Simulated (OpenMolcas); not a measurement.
# Ir²⁺ among point charges: CASSCF and CASPT2 levels and susceptibility

How does a field of 6 point charges split the states of Ir²⁺, and what χT follows?

Method: state-averaged CASSCF and CASPT2, spin-orbit coupling by RASSI with atomic mean-field integrals. Code: OpenMolcas 26.06.

### 1 What is computed

| Property | Result |
| --- | --- |
| Species | Ir²⁺ (iridium, Z = 77, 75 electrons) |
| Basis | ANO-RCC-VDZP [7s6p4d2f], 59 functions |
| Scalar Hamiltonian | DKH2, point nucleus |
| Inactive shells | 1s 2s 2p 3s 3p 3d 4s 4p 4d 4f 5s 5p |
| Active space | 7 electrons in 5 orbitals (5d) |
| Some configurations of this space | 5d7 |
| Orbitals | optimised for each spin and parity, averaged over all roots |

Outer shells as boxes (Hund's rule):

5d7
```
5d [↑↓][↑↓][↑ ][↑ ][↑ ]
```

The ion sits among 6 point charges of -1.7 e arranged as an octahedron (Oh), 1.96 Å from the ion.

Each step is its own input file, run in one work folder so that later steps find the files of earlier ones. Labels, J, g values, rates, χT and fits are worked out afterwards by a script from the matrices that RASSI stores. The input lists half of the charges; inversion (Group=XYZ) makes the rest.

### 2 GATEWAY and SEWARD: basis and integrals

a.inp reads:

```
&GATEWAY
Coord
1

Ir 0.0 0.0 0.0
Basis=ANO-RCC-VDZP
Group=XYZ
NoMove
AngMom=0.0 0.0 0.0
AMFI
XField
3 Angstrom 0
1.960000 0.000000 0.000000 -1.700000
0.000000 1.960000 0.000000 -1.700000
0.000000 0.000000 1.960000 -1.700000
&SEWARD
```

Standard output:

```text
Basis set label: IR.ANO-RCC...7S6P4D2F.

      Electronic valence basis set:
      ------------------
      Associated Effective Charge  77.000000 au
      Associated Actual Charge     77.000000 au
      Nuclear Model: Point charge

      Shell  nPrim  nBasis  Cartesian Spherical Contaminant
         s      24       7        X
         p      21       6        X
         d      15       4                 X
         f      11       2                 X
                  Relativistic Douglas-Kroll-Hess integrals:
                    - DKH order of Hamiltonian: 2
                    - DKH order of Properties : 0
                  Atomic mean-field integrals
```

### 3 Reference wave functions, quartets of even parity, 10 roots

a.inp reads:

```
&RASSCF
FileOrb=start.orb
Symmetry=1
Spin=4
nActEl=7 0 0
Inactive=15 19
Ras2=5 0
CIRoot=10 10 1
SDav=10
CIMx=300
Iter=120 100
PrWF=0.3
OrbListing=Nothing
MaxOrb=0
>>> COPY $Project.JobIph JOB001
```

start.orb holds the contracted functions of the basis, ordered by shell, or the orbitals of the step before.

Standard output, cut to the lines that bear on the results:

```text
[...]
      Number of active orbitals                  5
[...]
      Spin quantum number                      1.5
[...]
      Active orbitals                            5   0
[...]
      Number of CSFs                            10
      Number of root(s) required                10
[...]
      Convergence after  8 iterations
[...]
      Natural orbitals and occupation numbers for root  1
      sym 1:   1.965435   1.034565   1.034565   1.965435   1.000000
      Natural orbitals and occupation numbers for root  2
      sym 1:   1.974884   1.974884   1.025116   1.025116   1.000000
      Natural orbitals and occupation numbers for root  3
      sym 1:   1.021885   1.978115   1.000000   1.978115   1.021885
::    RASSCF root number  1 Total energy: -17815.38994994
::    RASSCF root number  2 Total energy: -17815.38994994
::    RASSCF root number  3 Total energy: -17815.38994994
[...]
::    RASSCF root number  7 Total energy: -17815.27963853
::    RASSCF root number  8 Total energy: -17815.27963853
::    RASSCF root number  9 Total energy: -17815.27963853
::    RASSCF root number 10 Total energy: -17815.25757574
```

### 4 Reference wave functions, doublets of even parity, 40 roots

a.inp reads:

```
&RASSCF
FileOrb=start.orb
Symmetry=1
Spin=2
nActEl=7 0 0
Inactive=15 19
Ras2=5 0
CIRoot=40 40 1
SDav=40
CIMx=300
Iter=120 100
PrWF=0.3
OrbListing=Nothing
MaxOrb=0
>>> COPY $Project.JobIph JOB002
```

Standard output, cut to the lines that bear on the results:

```text
[...]
      Number of active orbitals                  5
[...]
      Spin quantum number                      0.5
[...]
      Active orbitals                            5   0
[...]
      Number of CSFs                            40
      Number of root(s) required                40
[...]
      Convergence after  7 iterations
[...]
      Natural orbitals and occupation numbers for root  1
      sym 1:   1.969541   1.987903   0.063406   1.977123   1.002027
      Natural orbitals and occupation numbers for root  2
      sym 1:   1.986837   1.968475   0.063406   1.979255   1.002027
      Natural orbitals and occupation numbers for root  3
      sym 1:   1.986304   1.011554   1.012269   1.987595   1.002277
::    RASSCF root number  1 Total energy: -17815.37694483
::    RASSCF root number  2 Total energy: -17815.37694483
::    RASSCF root number  3 Total energy: -17815.32636884
[...]
::    RASSCF root number 27 Total energy: -17815.21968102
::    RASSCF root number 28 Total energy: -17815.21968102
::    RASSCF root number 29 Total energy: -17815.21968102
::    RASSCF root number 30 Total energy: -17815.20243586
```

### 5 State interaction with spin-orbit coupling

a.inp reads:

```
&RASSI
NrOfJobIphs=2 10 40
1 2 3 4 5 6 7 8 9 10
1 2 3 4 5 6 7 8 9 10 11 12 13 14 15 16 17 18 19 20 21 22 23 24 25 26 27
28 29 30 31 32 33 34 35 36 37 38 39 40
IphNames
JOB001
JOB002
EJob
SpinOrbit
DIPRint=1.0
SOCoupling=1000.0
Subsets=2
Property=9
'ANGMOM' 1 'ANGMOM' 2 'ANGMOM' 3 'MLTPL  1' 1 'MLTPL  1' 2 'MLTPL  1' 3
'AMFI' 1 'AMFI' 2 'AMFI' 3
SOProperty=3
'ANGMOM' 1 'ANGMOM' 2 'ANGMOM' 3
```

Standard output:

```text
SPIN-FREE ENERGIES:
  (Shifted by EMIN (a.u.) =     -17815.3899499386)

 SF State       Relative EMIN(au)   Rel lowest level(eV)    D:o, cm**(-1)      L_eff

     1             0.0000000000        0.0000000000              0.0000         2.9
     2             0.0000000000        0.0000000000              0.0000         2.9
     3             0.0000000000        0.0000000000              0.0000         2.9
    11             0.0130051075        0.3538870020           2854.2912         3.9
    12             0.0130051075        0.3538870020           2854.2912         3.9
     6             0.0619698360        1.6862851428          13600.8069         3.0
     4             0.0619698360        1.6862851428          13600.8069         3.0
     5             0.0619698360        1.6862851428          13600.8069         3.0
    13             0.0635811032        1.7301299566          13954.4392         4.5
    14             0.0635811032        1.7301299566          13954.4392         4.5
    15             0.0635811032        1.7301299566          13954.4392         4.5
    16             0.0699085852        1.9023095151          15343.1610         3.7
    17             0.0699085852        1.9023095151          15343.1610         3.7
    18             0.0699085852        1.9023095151          15343.1610         3.7
    19             0.0882583668        2.4016325091          19370.4725         2.7
    20             0.0882583668        2.4016325091          19370.4725         2.7
    21             0.0882583668        2.4016325091          19370.4725         2.7
     7             0.1103114045        3.0017262361          24210.5548         1.2
     8             0.1103114045        3.0017262361          24210.5548         1.2
     9             0.1103114045        3.0017262361          24210.5548         1.2
    22             0.1180478228        3.2122449005          25908.5024         4.0
    23             0.1240580413        3.3757912787          27227.5929         4.4
    24             0.1240580413        3.3757912787          27227.5929         4.4
    25             0.1240580413        3.3757912787          27227.5929         4.4
    26             0.1322685170        3.5992097041          29029.5840         4.4
    27             0.1322685170        3.5992097041          29029.5840         4.4
    28             0.1322685170        3.5992097041          29029.5840         4.4
    10             0.1323742005        3.6020854987          29052.7789         3.0
    29             0.1393686059        3.7924129653          30587.8734         3.8
    30             0.1393686059        3.7924129653          30587.8734         3.8
    31             0.1570910239        4.2746645279          34477.4946         2.8
    32             0.1570910239        4.2746645279          34477.4946         2.8
    33             0.1570910239        4.2746645279          34477.4946         2.8
    34             0.1658471352        4.5129304528          36399.2389         4.1
    35             0.1658471352        4.5129304528          36399.2389         4.1
    36             0.1658471352        4.5129304528          36399.2389         4.1
    37             0.1702689186        4.6332533095          37369.7081         3.1
    38             0.1702689186        4.6332533095          37369.7081         3.1
    39             0.1702689186        4.6332533095          37369.7081         3.1
    40             0.1875140750        5.1025179217          41154.5825         3.7
Eigenvalues of complex Hamiltonian:
   -----------------------------------
  (Shifted by EMIN (a.u.) =     -17815.3899499386)

 SO State       Relative EMIN(au)   Rel lowest level(eV)    D:o, cm**(-1)     J-value

     1            -0.0269560284        0.0000000000              0.0000         3.5
     2            -0.0269560284        0.0000000000              0.0000         3.5
     3            -0.0260117531        0.0256950405            207.2445         3.0
     4            -0.0260117531        0.0256950405            207.2445         3.0
     5            -0.0260117531        0.0256950403            207.2445         3.3
     6            -0.0260117531        0.0256950403            207.2445         3.3
     7            -0.0146090544        0.3359782799           2709.8476         3.4
     8            -0.0146090544        0.3359782799           2709.8476         3.4
     9            -0.0146090544        0.3359782799           2709.8476         2.7
    10            -0.0146090544        0.3359782799           2709.8476         2.7
    11             0.0068288934        0.9193345570           7414.9333         2.4
    12             0.0068288934        0.9193345570           7414.9333         2.4
    13             0.0229233153        1.3572860880          10947.2506         3.3
    14             0.0229233153        1.3572860880          10947.2506         3.3
    15             0.0229233153        1.3572860878          10947.2506         2.9
    16             0.0229233153        1.3572860878          10947.2506         2.9
    17             0.0331584953        1.6357995239          13193.6129         2.9
    18             0.0331584953        1.6357995242          13193.6129         2.7
    19             0.0331584953        1.6357995242          13193.6129         2.7
    20             0.0331584953        1.6357995239          13193.6129         2.9
    21             0.0507452275        2.1143588873          17053.4545         3.1
    22             0.0507452275        2.1143588873          17053.4545         3.1
    23             0.0524221013        2.1599889476          17421.4858         2.6
    24             0.0524221013        2.1599889476          17421.4858         2.6
    25             0.0529899850        2.1754418509          17546.1218         3.0
    26             0.0529899850        2.1754418509          17546.1218         3.0
    27             0.0529899850        2.1754418511          17546.1218         2.8
    28             0.0529899850        2.1754418511          17546.1218         2.8
    29             0.0627900592        2.4421154552          19696.9895         3.3
    30             0.0627900592        2.4421154552          19696.9895         3.3
    31             0.0627900592        2.4421154553          19696.9895         2.9
    32             0.0627900592        2.4421154553          19696.9895         3.0
    33             0.0646023752        2.4914310838          20094.7469         2.1
    34             0.0646023752        2.4914310838          20094.7469         2.1
    35             0.0646023752        2.4914310839          20094.7469         2.3
    36             0.0646023752        2.4914310839          20094.7469         2.3
    37             0.0726312661        2.7099083359          21856.8847         3.7
    38             0.0726312661        2.7099083359          21856.8847         3.7
    39             0.0810784022        2.9397666191          23710.8168         2.6
    40             0.0810784022        2.9397666191          23710.8168         2.6
    41             0.0858782106        3.0703760596          24764.2530         2.1
Weights of the five most important spin-orbit-free states for each spin-orbit state.

 SO State  Total energy (au)           Spin-free states, spin, and weights
 -------------------------------------------------------------------------------------------------------
    1        -0.026956       1 1.5  0.3093    2 1.5  0.3093    3 1.5  0.3093   22 0.5  0.0275    5 1.5  0.0065
    2        -0.026956       1 1.5  0.3093    2 1.5  0.3093    3 1.5  0.3093   22 0.5  0.0275    4 1.5  0.0065
    3        -0.026012       3 1.5  0.2455   12 0.5  0.2310    1 1.5  0.1934    2 1.5  0.1589   11 0.5  0.0552
    4        -0.026012       3 1.5  0.2480   12 0.5  0.2296    1 1.5  0.1953    2 1.5  0.1546   11 0.5  0.0566
    5        -0.026012       2 1.5  0.2397   11 0.5  0.2309    1 1.5  0.2050    3 1.5  0.1531   12 0.5  0.0554
    6        -0.026012       2 1.5  0.2440   11 0.5  0.2298    1 1.5  0.2034    3 1.5  0.1505   12 0.5  0.0564
    7        -0.014609       3 1.5  0.3940    2 1.5  0.1759    1 1.5  0.1620   11 0.5  0.0975    5 1.5  0.0334
    8        -0.014609       3 1.5  0.3900    2 1.5  0.2244    1 1.5  0.1175   11 0.5  0.1040    5 1.5  0.0363
    9        -0.014609       1 1.5  0.3345    2 1.5  0.2949    3 1.5  0.1025   12 0.5  0.0967    4 1.5  0.0387
   10        -0.014609       1 1.5  0.3619    2 1.5  0.2807   12 0.5  0.1047    3 1.5  0.0894    4 1.5  0.0407
   11         0.006829       1 1.5  0.3197    3 1.5  0.3197    2 1.5  0.3197    4 1.5  0.0069    6 1.5  0.0069
   12         0.006829       3 1.5  0.3197    1 1.5  0.3197    2 1.5  0.3197    4 1.5  0.0069    6 1.5  0.0069
```

These steps: 7.4 s of run time, 1 thread, shared host.

States without spin-orbit coupling:

| state | degeneracy | E (cm-1) | free-ion L (%) |
| --- | --- | --- | --- |
| 4T1 | 3 | 0 | F (93) |
| 2E | 2 | 2854 | G (45) |
| 4T2 | 3 | 13601 | F (100) |
| 2T1 | 3 | 13954 | G (50) |
| 2T2 | 3 | 15343 | G (61) |
| 2T1 | 3 | 19370 | P (61) |
| 4T1 | 3 | 24211 | P (93) |
| 2A1 | 1 | 25909 | G (100) |
| 2T2 | 3 | 27228 | H (59) |
| 2T1 | 3 | 29030 | H (63) |
| 4A2 | 1 | 29053 | F (100) |
| 2E | 2 | 30588 | H (51) |
| 2T2 | 3 | 34477 | D (73) |
| 2T1 | 3 | 36399 | H (45) |
| 2T2 | 3 | 37370 | F (81) |
| 2E | 2 | 41155 | G (54) |
| 2A2 | 1 | 41949 | F (100) |
| 2T1 | 3 | 46654 | F (41) |
| 2E | 2 | 58659 | D (96) |
| 2T2 | 3 | 62707 | D (80) |

With spin-orbit coupling:

```csv
E (cm-1),Degeneracy,Label,2S+1,g
0.0,2,Γ6,4,4.71 4.71 4.71
207.2,4,Γ8,4,
2710,4,Γ8,4,
7415,2,Γ7,4,0.45 0.45 0.45
10947,4,Γ8,2,
13194,4,Γ8,2,
17053,2,Γ6,4,2.56 2.56 2.56
17421,2,Γ7,4,0.70 0.70 0.70
17546,4,Γ8,2,
19697,4,Γ8,2,
20095,4,Γ8,2,
21857,2,Γ6,2,2.26 2.26 2.26
23711,2,Γ7,4,0.01 0.01 0.01
24764,2,Γ6,2,1.06 1.06 1.06
25327,4,Γ8,2,
27688,2,Γ7,4,0.90 0.90 0.90
27846,4,Γ8,4,
30394,2,Γ6,2,2.42 2.42 2.42
30889,4,Γ8,4,
32361,4,Γ8,2,
33395,2,Γ7,2,1.71 1.71 1.71
34612,2,Γ6,2,0.24 0.24 0.24
35148,4,Γ8,2,
36304,4,Γ8,2,
```

Principal g values are given for doublets only; a zero marks a field direction without first-order Zeeman splitting.

Powder χT (cm³ K/mol): 2.10 at 2 K, 2.13 at 5 K, 2.17 at 10 K, 2.27 at 20 K, 2.54 at 50 K, 2.84 at 100 K, 2.93 at 150 K, 2.96 at 200 K, 2.96 at 250 K, 2.97 at 300 K.

A ligand-field fit to the states below 45000 cm-1 gives 10Dq = 14229 cm-1, B = 794 cm-1 and C = 3272 cm-1 (C/B = 4.12), with a deviation of 435 cm-1.

Orbitals of the lowest block (energies include the constant potential of the surroundings):

| shell | space | energy (hartree) | mean occupation | ⟨r²⟩ (bohr²) |
| --- | --- | --- | --- | --- |
| 1s | inactive | -2804.1918 | 2.000 | 0.000388 |
| 2s | inactive | -494.6406 | 2.000 | 0.00633 |
| 2p | inactive | -431.5085 | 6.000 | 0.00529 |
| 3s | inactive | -116.5527 | 2.000 | 0.0413 |
| 3p | inactive | -97.6475 | 6.000 | 0.0421 |
| 3d | inactive | -75.8280 | 10.000 | 0.0352 |
| 4s | inactive | -24.5296 | 2.000 | 0.203 |
| 4p | inactive | -18.1833 | 6.000 | 0.229 |
| 4d | inactive | -10.0367 | 10.000 | 0.264 |
| 4f | inactive | -0.9752 | 14.000 | 0.343 |
| 5s | inactive | -2.1732 | 2.000 | 1.11 |
| 5p | inactive | -0.4193 | 6.000 | 1.47 |
| 5d | RAS2 |  | 7.000 | 3.28 |

(Part 1 of 2 ends here.)

Cost: of two timed runs behind this, the shorter took 2.5 s of wall time and the longer 7.4 s, on one thread (processor not recorded).
